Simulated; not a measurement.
**TePd: a single-point run**

The task is a single-point run on TePd. The structure is shown as the input types it.

Program: an electronic-structure code. Level of theory: Kohn-Sham DFT, with the functional, basis and potentials that each input names. These are calculated values, not measurements.

## Step 1: The starting structure

Symmetry: P6_3/mmc, No. 194, hexagonal system. Conventional cell: a = 4.158 Å, b = 4.158 Å, c = 5.612 Å, α = 90.00°, β = 90.00°, γ = 120.00°. Te (site symmetry -6m2) has 6 Pd at 2.78 Å in its first shell of neighbours. Pd (site symmetry -3m) is surrounded by 6 Te at 2.78 Å and 2 Pd at 2.81 Å.

Coordinates:

```
CELL_PARAMETERS angstrom
4.15814 0.00000 0.00000
-2.07907 3.60106 0.00000
0.00000 0.00000 5.61185
ATOMIC_POSITIONS crystal
Te 0.33333 0.66667 0.25000
Te 0.66667 0.33333 0.75000
Pd 0.00000 0.00000 0.00000
Pd 0.00000 0.00000 0.50000
```

## Step 2: Input and run

Input file input.yaml:

```yaml
crystal:
  lattice:
    - [4.15814022045, 0.0, 0.0]
    - [-2.07907011022, 3.6010550634, 0.0]
    - [0.0, 0.0, 5.61184887054]
  atoms:
    - { symbol: Te, position: [0.333333333333, 0.666666666667, 0.25] }
    - { symbol: Te, position: [0.666666666667, 0.333333333333, 0.75] }
    - { symbol: Pd, position: [0.0, 0.0, 0.0] }
    - { symbol: Pd, position: [0.0, 0.0, 0.5] }
kpoints:
  mp_grid: { grid: [10, 10, 6] }
scf:
  occupations: { method: fermi_dirac, width: 0.05 }
  max_iter: 50
hamiltonian:
  xc: pbesol
  pseudopotentials: { kind: nc }
output:
  forces: true
  stress: true
  eigenvalues: true
  eigenstates:
    nscf_kmesh: { grid: [12, 12, 8] }
    de_dk: true
    e_range: [-14, 14]
  optics:
    e_range: [0, 30]
    de: 0.2
    sigma: 0.1
    bands: { spectra_wanted_up_to: 30 }
    nscf_kmesh: { grid: [12, 12, 8] }
    drude_damping: 0.1
checkpoint:
  write: ck
  write_wavefunctions: false
magnetization:
  spin_polarized: true
  spin_orbit: true
```

Started as:

```sh
> dft run input.yaml --threads 2 --pin off --max-ram 6144MiB --backend cpu --events-out ev --progress --plain --runs-dir out
```

Log:

```text
Error: 2 input errors — fix all and re-run
  1. inconsistent input (magnetization.spin_orbit, magnetization.noncollinear): true requires noncollinear: true — spin–orbit coupling acts on 2-spinor wavefunctions; set both flags
  2. inconsistent input (magnetization.spin_orbit, hamiltonian.pseudopotentials.kind): true requires a fully-relativistic hamiltonian.pseudopotentials.kind (nc_fr or paw_fr), or kind: all_electron without datasets and paw, which then solves Dirac's equation on LAPW. paw_fr resolves this project's PAW files (source: dft) by j as it reads them
```

Run time: 0.02 s. Hardware: 2 threads of Intel Xeon 6975P-C (Granite Rapids), shared host; peak memory 0.043 GiB.

## Step 3: What went wrong

The run ended at the input check. Its message: «2 input errors — fix all and re-run 1. inconsistent input (magnetization.spin_orbit, magnetization.noncollinear): true requires noncollinear: true — spin–orbit coupling acts on 2-spinor wavefunctions; set both flags»

Look at the input: magnetization.spin_orbit is true. Spin-orbit coupling was asked of a set-up that can't carry it.

What to do: use fully relativistic files with non-collinear spin, or leave spin-orbit coupling out.

## Step 4: Summary of results

| quantity | value |
| --- | --- |
| ending | refused |
| cause | spin-orbit request without its set-up |

**Reading.** No usable result came of this run.
